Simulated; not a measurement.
**TiI₂Cl₂: single points with varied inputs**

How do the results and run time of TiI₂Cl₂ respond when the settings are drawn wide?

Program: an electronic-structure code, Gaussian basis. Level of theory: the settings change from run to run. These are calculated values, not measurements.

**1. The relaxed structure**

The geometry comes from an earlier relaxation with PBE0-D4 in a triple-zeta def2 set; it is a stationary point. I takes a core potential in def2 sets; no spin-orbit term is included.

SMILES `[Cl][Ti]([Cl])([I])[I]`, 5 atoms, charge 0, spin multiplicity 1.

Atoms are counted from 1 here; the program's logs count them from 0.

Bond lengths: Cl1–Ti2 2.161 Å, Ti2–Cl3 2.161 Å, Ti2–I4 2.529 Å, Ti2–I5 2.529 Å. Angles: Cl1–Ti2–Cl3 110.4°, Cl1–Ti2–I4 109.4°, Cl1–Ti2–I5 109.4°, Cl3–Ti2–I4 109.4°, Cl3–Ti2–I5 109.4°, I4–Ti2–I5 108.7°.

**2. CCSD(T)/STO-3G**

Options: multiplicity 3.

File in.yaml:

```yaml
crystal:
  periodic: [false, false, false]
  atoms:
    - {symbol: Cl, position_ang: [-0.491919, -0.395715, 2.117572]}
    - {symbol: Ti, position_ang: [0.056314, -0.073280, 0.052300]}
    - {symbol: Cl, position_ang: [1.793346, -1.252403, -0.459806]}
    - {symbol: I, position_ang: [-1.875509, -0.729536, -1.442446]}
    - {symbol: I, position_ang: [0.567568, 2.377234, -0.308920]}
basis:
  gaussian: {orbitals: STO-3G}
magnetization: {spin_polarized: true, initial_magnetization: 2}
hamiltonian: {xc: {name: HF}}
correlation: {method: ccsd_t}
```

On the command line:

```console
$ dft run in.yaml --threads 4 --pin off --events-out ev --progress --plain --max-ram 11315MiB
```

The log of the run, shortened:

```text
Functional definition: HF
  name "HF"
  cite "Fock, Z. Phys. 61, 126 (1930) doi:10.1007/BF01340294"
  parent pbe
[...]
1024 factors; integrals over basis functions are off by at most 8.4e-5 eV
[...]
mean field -420431.63849168 eV, -15450.5777357692 hartree, gradient 8.6e-6 eV, S^2 2.004140; 37 other end points of the search recorded, 0 dependent functions left out
determinant -420431.63849168 eV, -15450.5777357692 hartree, with singles and doubles -420434.89337221 eV, -15450.6973504225 hartree
determinant -420431.63847993 eV, -15450.5777353373 hartree, with singles and doubles -420434.89337035 eV, -15450.6973503540 hartree
determinant -420431.54451761 eV, -15450.5742822858 hartree, with singles and doubles -420434.93422218 eV, -15450.6988516312 hartree
determinant -420431.43847688 eV, -15450.5703853608 hartree, with singles and doubles -420434.55888256 eV, -15450.6850581544 hartree
determinant -420431.34428309 eV, -15450.5669238031 hartree, with singles and doubles -420434.46835055 eV, -15450.6817311647 hartree
determinant -420431.26167767 eV, -15450.5638881097 hartree, with singles and doubles -420434.44510830 eV, -15450.6808770275 hartree
determinant -420431.26165827 eV, -15450.5638873967 hartree, with singles and doubles -420434.44510356 eV, -15450.6808768533 hartree
determinant -420431.18395196 eV, -15450.5610317428 hartree, with singles and doubles -420434.59192045 eV, -15450.6862722748 hartree
[...]
determinant -420431.63847993 eV, -15450.5777353373 hartree, with singles and doubles -420434.91372059 eV, -15450.6980982117 hartree
determinant -420431.54451761 eV, -15450.5742822858 hartree, with singles and doubles -420434.94376426 eV, -15450.6992022961 hartree
determinant -420431.43847688 eV, -15450.5703853608 hartree, with singles and doubles -420434.58371381 eV, -15450.6859706862 hartree
determinant -420431.34428309 eV, -15450.5669238031 hartree, with singles and doubles -420434.48790191 eV, -15450.6824496638 hartree
determinant -420431.26167767 eV, -15450.5638881097 hartree, with singles and doubles -420434.45421991 eV, -15450.6812118730 hartree
determinant -420431.26165827 eV, -15450.5638873967 hartree, with singles and doubles -420434.45421256 eV, -15450.6812116032 hartree
determinant -420431.18395196 eV, -15450.5610317428 hartree, with singles and doubles -420434.60492185 eV, -15450.6867500674 hartree
determinant -420431.08266191 eV, -15450.5573094020 hartree, with singles and doubles -420434.47252488 eV, -15450.6818845685 hartree
51 core orbitals not correlated: weight in the atoms' cores, before any rotation towards them, 1.000 or more for the frozen orbitals, at most 0.000 for the correlated occupied ones
reference -420431.54451761 eV, -15450.5742822858 hartree; 31, 29 occupied and 8, 10 virtual orbitals, 1024 factors
second order -3.00368215 eV of doubles, -0.00000000 eV of singles
cycle   1  -2.98535935 eV  change   -5.1e-1 eV  update   7.4e-2
[...]
cycle  19  -3.39924144 eV  change    1.4e-6 eV  update   2.0e-5
perturbative correction -0.20555385 eV, -0.0075539645 hartree
WARN: these amplitudes may be one of several solutions (largest doubles amplitude 0.12, level shift 5.98 eV)
Total energy: -420435.14931290 eV, -15450.7067560692 hartree
```

Wall time 2.9 min (4 threads of Intel Xeon Platinum 8259CL at 2.50GHz, shared host); peak memory 0.59 GiB.

⟨S²⟩ 2.004, T1 0.012. The log holds a warning on this run.

**3. r2SCANh/STO-3G**

This run has charge -1, multiplicity 2, restricted open-shell orbitals, D4 dispersion, high accuracy, the search for lower states set to full.

in.yaml: that of step 2 with these lines changed.

```diff
@@ -10,4 +10,6 @@
   gaussian: {orbitals: STO-3G}
-magnetization: {spin_polarized: true, initial_magnetization: 2}
-hamiltonian: {xc: {name: HF}}
-correlation: {method: ccsd_t}
+total_charge: -1
+magnetization: {spin_polarized: false, initial_magnetization: 1}
+hamiltonian: {xc: {name: r2SCANh}, dispersion: d4}
+accuracy: high
+scf: {lower_state_search: full}
```

Same command.

The log of the run, shortened:

```text
Functional definition: r2SCANh
  name "r2SCANh"
  cite "Bursch, Neugebauer, Ehlert & Grimme, J. Chem. Phys. 156, 134105 (2022) doi:10.1063/5.0086040"
  cite "Furness, Kaplan, Ning, Perdew & Sun, J. Phys. Chem. Lett. 11, 8208 (2020) doi:10.1021/acs.jpclett.0c02405"
  cite "Furness, Kaplan, Ning, Perdew & Sun, J. Phys. Chem. Lett. 11, 9248 (2020) doi:10.1021/acs.jpclett.0c03077"
  parent r2scan
[...]
1574 factors; integrals over basis functions are off by at most 1.1e-8 eV
[...]
mean field -420621.15832449 eV, -15457.5424611640 hartree, gradient 2.9e-8 eV, S^2 0.750000; 14 other end points of the search recorded, 0 dependent functions left out
reference -420621.15832524 eV, -15457.5424611914 hartree; 82, 81 occupied and 8, 9 virtual orbitals, 1574 factors
Total energy: -420621.23905698 eV, -15457.5454280280 hartree
```

It took 2.6 min on 4 threads of Intel Xeon Platinum 8259CL at 2.50GHz, shared host; peak memory 1.2 GiB.

**4. PBE/def2-TZVPP**

Set apart from the defaults: atoms shaken by 0.08 Å, D3(BJ) dispersion.

File in.yaml:

```yaml
crystal:
  periodic: [false, false, false]
  atoms:
    - {symbol: Cl, position_ang: [-0.525793, -0.385189, 2.095057]}
    - {symbol: Ti, position_ang: [0.013199, -0.138022, 0.036352]}
    - {symbol: Cl, position_ang: [1.813898, -1.224656, -0.560582]}
    - {symbol: I, position_ang: [-1.820862, -0.913383, -1.489774]}
    - {symbol: I, position_ang: [0.656383, 2.367777, -0.356729]}
basis:
  gaussian: {orbitals: def2-TZVPP}
hamiltonian: {xc: {name: PBE}, dispersion: d3bj}
```

Launched as before.

The log of the run:

```text
Functional definition: PBE
  name "PBE"
  cite "Perdew, Burke & Ernzerhof, Phys. Rev. Lett. 77, 3865 (1996) doi:10.1103/PhysRevLett.77.3865"
  parent pbe
  parameter kappa = 0.804
  parameter beta = 0.06672455060314922
  exchange = pbe_x(kappa = kappa, mu = beta*pi^2/3)
  correlation = pbe_c(beta = beta)
1754 factors; their error is unknown
mean field evaluation 1: about -64324.8094 eV, gradient 1.4e2 eV
mean field evaluation 2: about -64239.5607 eV, gradient 2.2e2 eV
mean field evaluation 4: about -64311.0252 eV, gradient 1.7e2 eV
mean field evaluation 8: about -64350.8416 eV, gradient 3.8e1 eV
mean field evaluation 16: about -64354.1800 eV, gradient 1.2e-5 eV
mean field -64354.18004317 eV, -2364.9724957565 hartree, gradient 1.2e-5 eV, S^2 0.000000; 0 other end points of the search recorded, 0 dependent functions left out
reference -64354.18008511 eV, -2364.9724972978 hartree; 53, 53 occupied and 195, 195 virtual orbitals, 1754 factors
Total energy: -64354.46305543 eV, -2364.9828962654 hartree
```

Run time: 3.7 s. Hardware: 4 threads of Intel Xeon Platinum 8259CL at 2.50GHz, shared host; peak memory 0.47 GiB.

**5. BHLYP/def2-mTZVPP**

Set apart from the defaults: D3(BJ) dispersion.

File in.yaml:

```yaml
crystal:
  periodic: [false, false, false]
  atoms:
    - {symbol: Cl, position_ang: [-0.491919, -0.395715, 2.117572]}
    - {symbol: Ti, position_ang: [0.056314, -0.073280, 0.052300]}
    - {symbol: Cl, position_ang: [1.793346, -1.252403, -0.459806]}
    - {symbol: I, position_ang: [-1.875509, -0.729536, -1.442446]}
    - {symbol: I, position_ang: [0.567568, 2.377234, -0.308920]}
basis:
  gaussian: {orbitals: def2-mTZVPP}
hamiltonian: {xc: {name: BHLYP}, dispersion: d3bj}
output: {forces: true}
```

Same command.

The log of the run, shortened:

```text
Functional definition: BHLYP
  name "BHLYP"
  cite "Becke, J. Chem. Phys. 98, 1372 (1993) doi:10.1063/1.464304"
  cite "Becke, Phys. Rev. A 38, 3098 (1988) doi:10.1103/PhysRevA.38.3098"
  cite "Lee, Yang & Parr, Phys. Rev. B 37, 785 (1988) doi:10.1103/PhysRevB.37.785"
[...]
1489 factors; integrals over basis functions are off by at most 2.2e-4 eV
[...]
mean field -64360.92997876 eV, -2365.2205513143 hartree, gradient 3.2e-5 eV, S^2 0.000000; 0 other end points of the search recorded, 0 dependent functions left out
[...]
reference -64360.93016645 eV, -2365.2205582117 hartree; 53, 53 occupied and 106, 106 virtual orbitals, 1489 factors
Total energy: -64361.52392601 eV, -2365.2423784731 hartree
Atom 0 at    -0.491919    -0.395715     2.117572 Å, force    -0.023866    -0.018049     0.100957 eV/Å
Atom 1 at     0.056314    -0.073280     0.052300 Å, force     0.028959    -0.036630     0.037880 eV/Å
Atom 2 at     1.793346    -1.252403    -0.459806 Å, force     0.084726    -0.058770    -0.021495 eV/Å
Atom 3 at    -1.875509    -0.729536    -1.442446 Å, force    -0.121941    -0.041227    -0.094416 eV/Å
Atom 4 at     0.567568     2.377234    -0.308920 Å, force     0.032122     0.154676    -0.022926 eV/Å
Dipole moment:    -0.068278     0.086244    -0.089210 e Å
```

Wall time 4.7 s (4 threads of Intel Xeon Platinum 8259CL at 2.50GHz, shared host); peak memory 0.53 GiB.

Largest force 0.160 eV/Å, dipole 0.68 D.

**6. HF/def2-mTZVP**

This run has multiplicity 3, atoms shaken by 0.15 Å.

File in.yaml:

```yaml
crystal:
  periodic: [false, false, false]
  atoms:
    - {symbol: Cl, position_ang: [-0.407647, -0.661305, 2.213428]}
    - {symbol: Ti, position_ang: [0.080457, -0.121516, 0.069154]}
    - {symbol: Cl, position_ang: [1.601933, -1.385781, -0.602653]}
    - {symbol: I, position_ang: [-1.786907, -0.884635, -1.493632]}
    - {symbol: I, position_ang: [0.576163, 2.355854, -0.414587]}
basis:
  gaussian: {orbitals: def2-mTZVP}
magnetization: {spin_polarized: true, initial_magnetization: 2}
hamiltonian: {xc: {name: HF}}
```

Same command.

The log of the run, shortened:

```text
Functional definition: HF
  name "HF"
  cite "Fock, Z. Phys. 61, 126 (1930) doi:10.1007/BF01340294"
  parent pbe
[...]
1377 factors; integrals over basis functions are off by at most 3.5e-4 eV
[...]
mean field -64239.43606350 eV, -2360.7557322801 hartree, gradient 3.5e-6 eV, S^2 2.014459; 3 other end points of the search recorded, 0 dependent functions left out
reference -64239.43606350 eV, -2360.7557322801 hartree; 54, 52 occupied and 95, 97 virtual orbitals, 1377 factors
Total energy: -64239.43606350 eV, -2360.7557322801 hartree
```

It took 52 s on 4 threads of Intel Xeon Platinum 8259CL at 2.50GHz, shared host; peak memory 0.82 GiB.

⟨S²⟩ 2.014.

**7. PBE0-DH/def2-mTZVPP**

This run has coordinates scaled by 1.12.

File in.yaml:

```yaml
crystal:
  periodic: [false, false, false]
  atoms:
    - {symbol: Cl, position_ang: [-0.550950, -0.443201, 2.371680]}
    - {symbol: Ti, position_ang: [0.063071, -0.082074, 0.058576]}
    - {symbol: Cl, position_ang: [2.008548, -1.402692, -0.514983]}
    - {symbol: I, position_ang: [-2.100570, -0.817080, -1.615539]}
    - {symbol: I, position_ang: [0.635676, 2.662502, -0.345990]}
basis:
  gaussian: {orbitals: def2-mTZVPP}
hamiltonian: {xc: {name: PBE0-DH}}
```

Launched as before.

The log of the run, shortened:

```text
Functional definition: PBE0-DH
  name "PBE0-DH"
  cite "Brémond & Adamo, J. Chem. Phys. 135, 024106 (2011) doi:10.1063/1.3604569"
  cite "Perdew, Burke & Ernzerhof, Phys. Rev. Lett. 77, 3865 (1996) doi:10.1103/PhysRevLett.77.3865"
[...]
1489 factors; integrals over basis functions are off by at most 2.1e-4 eV
[...]
mean field -64338.40707626 eV, -2364.3928499139 hartree, gradient 6.9e-6 eV, S^2 0.000000; 0 other end points of the search recorded, 0 dependent functions left out
23 core orbitals not correlated: weight in the atoms' cores, before any rotation towards them, 1.000 or more for the frozen orbitals, at most 0.000 for the correlated occupied ones
reference -64338.40709858 eV, -2364.3928507340 hartree; 30, 30 occupied and 106, 106 virtual orbitals, 1489 factors
second order -37.87575125 eV of doubles, -0.00000000 eV of singles
Total energy: -64343.14156748 eV, -2364.5668392572 hartree
```

Run time: 9 s. Hardware: 4 threads of Intel Xeon Platinum 8259CL at 2.50GHz, shared host; peak memory 0.63 GiB.

**8. revPBE0/def2-SVPD**

Set apart from the defaults: density fitting with def2-universal-jkfit, D3(BJ) with three-body dispersion, the search for lower states set to off.

File in.yaml:

```yaml
crystal:
  periodic: [false, false, false]
  atoms:
    - {symbol: Cl, position_ang: [-0.491919, -0.395715, 2.117572]}
    - {symbol: Ti, position_ang: [0.056314, -0.073280, 0.052300]}
    - {symbol: Cl, position_ang: [1.793346, -1.252403, -0.459806]}
    - {symbol: I, position_ang: [-1.875509, -0.729536, -1.442446]}
    - {symbol: I, position_ang: [0.567568, 2.377234, -0.308920]}
basis:
  gaussian: {orbitals: def2-SVPD, fitting: {mean_field: def2-universal-jkfit}}
hamiltonian: {xc: {name: revPBE0}, dispersion: d3bjatm}
scf: {lower_state_search: off}
output: {forces: true}
```

Launched as before.

The log of the run, shortened:

```text
Functional definition: revPBE0
  name "revPBE0"
  cite "Zhang & Yang, Phys. Rev. Lett. 80, 890 (1998) doi:10.1103/PhysRevLett.80.890"
  cite "Adamo & Barone, J. Chem. Phys. 110, 6158 (1999) doi:10.1063/1.478522"
  cite "Perdew, Burke & Ernzerhof, Phys. Rev. Lett. 77, 3865 (1996) doi:10.1103/PhysRevLett.77.3865"
[...]
956 factors; integrals over basis functions are off by at most 1.9e-1 eV
[...]
mean field -64354.44637595 eV, -2364.9822833058 hartree, gradient 9.7e-6 eV, S^2 0.000000; 0 other end points of the search recorded, 0 dependent functions left out
[...]
reference -64354.44644339 eV, -2364.9822857841 hartree; 53, 53 occupied and 105, 105 virtual orbitals, 956 factors
Total energy: -64355.02568295 eV, -2365.0035724452 hartree
Atom 0 at    -0.491919    -0.395715     2.117572 Å, force    -0.042584    -0.013360     0.128441 eV/Å
Atom 1 at     0.056314    -0.073280     0.052300 Å, force    -0.047861     0.060401    -0.062488 eV/Å
Atom 2 at     1.793346    -1.252403    -0.459806 Å, force     0.108678    -0.070076    -0.042136 eV/Å
Atom 3 at    -1.875509    -0.729536    -1.442446 Å, force    -0.022997    -0.006130    -0.018353 eV/Å
Atom 4 at     0.567568     2.377234    -0.308920 Å, force     0.004764     0.029164    -0.005465 eV/Å
Dipole moment:    -0.079029     0.099822    -0.103254 e Å
Checks for a lower state left out: stability, starts, cluster_reference, orbital_swaps, neighbouring_geometries, increment
```

Wall time 2.2 s (4 threads of Intel Xeon Platinum 8259CL at 2.50GHz, shared host); peak memory 0.37 GiB.

Largest force 0.136 eV/Å, dipole 0.79 D.

**9. RPA/x2c-TZVPPall**

in.yaml: that of step 8 with these lines changed.

```diff
@@ -9,5 +9,4 @@
 basis:
-  gaussian: {orbitals: def2-SVPD, fitting: {mean_field: def2-universal-jkfit}}
-hamiltonian: {xc: {name: revPBE0}, dispersion: d3bjatm}
-scf: {lower_state_search: off}
-output: {forces: true}
+  gaussian: {orbitals: x2c-TZVPPall}
+hamiltonian: {xc: {name: r2SCAN}}
+correlation: {method: rpa}
```

The command is unchanged.

The log of the run, shortened:

```text
Functional definition: r2SCAN
  name "r2SCAN"
  cite "Furness, Kaplan, Ning, Perdew & Sun, J. Phys. Chem. Lett. 11, 8208 (2020) doi:10.1021/acs.jpclett.0c02405"
  cite "Furness, Kaplan, Ning, Perdew & Sun, J. Phys. Chem. Lett. 11, 9248 (2020) doi:10.1021/acs.jpclett.0c03077"
  parent r2scan
[...]
2171 factors; integrals over basis functions are off by at most 7.6e-4 eV
[...]
mean field -435624.49998156 eV, -16008.9050974309 hartree, gradient 3.8e-6 eV, S^2 0.000000; 0 other end points of the search recorded, 0 dependent functions left out
51 core orbitals not correlated: weight in the atoms' cores, before any rotation towards them, 1.000 or more for the frozen orbitals, at most 0.000 for the correlated occupied ones
reference -435395.20657963 eV, -16000.4787203306 hartree; 30, 30 occupied and 187, 187 virtual orbitals, 2171 factors
Total energy: -435461.66866821 eV, -16002.9211570365 hartree
Relativity: scalar
```

It took 19 s on 4 threads of Intel Xeon Platinum 8259CL at 2.50GHz, shared host; peak memory 0.98 GiB.

**10. revPBE0/def2-mTZVPP**

Set apart from the defaults: charge +1, multiplicity 2, coordinates scaled by 1.05, D4 dispersion.

File in.yaml:

```yaml
crystal:
  periodic: [false, false, false]
  atoms:
    - {symbol: Cl, position_ang: [-0.516515, -0.415501, 2.223450]}
    - {symbol: Ti, position_ang: [0.059129, -0.076944, 0.054915]}
    - {symbol: Cl, position_ang: [1.883013, -1.315024, -0.482797]}
    - {symbol: I, position_ang: [-1.969284, -0.766013, -1.514568]}
    - {symbol: I, position_ang: [0.595947, 2.496096, -0.324366]}
basis:
  gaussian: {orbitals: def2-mTZVPP}
total_charge: 1
magnetization: {spin_polarized: true, initial_magnetization: 1}
hamiltonian: {xc: {name: revPBE0}, dispersion: d4}
```

Launched as before.

The log of the run, shortened:

```text
Functional definition: revPBE0
  name "revPBE0"
  cite "Zhang & Yang, Phys. Rev. Lett. 80, 890 (1998) doi:10.1103/PhysRevLett.80.890"
  cite "Adamo & Barone, J. Chem. Phys. 110, 6158 (1999) doi:10.1063/1.478522"
  cite "Perdew, Burke & Ernzerhof, Phys. Rev. Lett. 77, 3865 (1996) doi:10.1103/PhysRevLett.77.3865"
[...]
1489 factors; integrals over basis functions are off by at most 1.9e-4 eV
[...]
mean field -64350.94607309 eV, -2364.8536495482 hartree, gradient 8.7e-6 eV, S^2 0.809699; 8 other end points of the search recorded, 0 dependent functions left out
reference -64350.94611668 eV, -2364.8536511501 hartree; 53, 52 occupied and 106, 107 virtual orbitals, 1489 factors
Total energy: -64351.52806207 eV, -2364.8750372487 hartree
```

Wall time 25 s (4 threads of Intel Xeon Platinum 8259CL at 2.50GHz, shared host); peak memory 0.88 GiB.

⟨S²⟩ 0.810.

**11. The runs in one table**

| level | charge | multiplicity | geometry | functions | energy (eV) | time |
| --- | --- | --- | --- | --- | --- | --- |
| CCSD(T)/STO-3G | 0 | 3 | relaxed | 90 | -420435.149 | 2.9 min |
| r2SCANh/STO-3G | -1 | 2 | relaxed | 90 | -420621.239 | 2.6 min |
| PBE/def2-TZVPP | 0 | 1 | shaken | 248 | -64354.463 | 3.7 s |
| BHLYP/def2-mTZVPP | 0 | 1 | relaxed | 159 | -64361.524 | 4.7 s |
| HF/def2-mTZVP | 0 | 3 | shaken | 149 | -64239.436 | 52 s |
| PBE0-DH/def2-mTZVPP | 0 | 1 | scaled | 159 | -64343.142 | 9 s |
| revPBE0/def2-SVPD | 0 | 1 | relaxed | 158 | -64355.026 | 2.2 s |
| RPA/x2c-TZVPPall | 0 | 1 | relaxed | 268 | -435461.669 | 19 s |
| revPBE0/def2-mTZVPP | 1 | 2 | scaled | 159 | -64351.528 | 25 s |

**12. Outcome**

| quantity | value |
| --- | --- |
| runs | 9 |
| quickest | revPBE0/def2-SVPD, 2.2 s |
| slowest | CCSD(T)/STO-3G, 2.9 min |
| spread of total energies, same state and geometry | 371106.6 eV |
| dipole, same state and geometry | 0.68 to 0.79 D |

**Reading.** CCSD(T)/STO-3G took 78 times as long as revPBE0/def2-SVPD. The jobs differ in tasks and options as well as level. The totals spread over 371107 eV; they can't be compared across methods or bases. Some of these runs are scalar-relativistic and others not, which shifts the totals of all-electron atoms past neon by several eV an atom and more; core potentials, where a basis has them, take the core out of the total altogether. At the PBE0-D4/def2-TZVP geometry and in the same state, the sound runs without point charges leave forces up to 0.16 eV/Å (BHLYP/def2-mTZVPP).
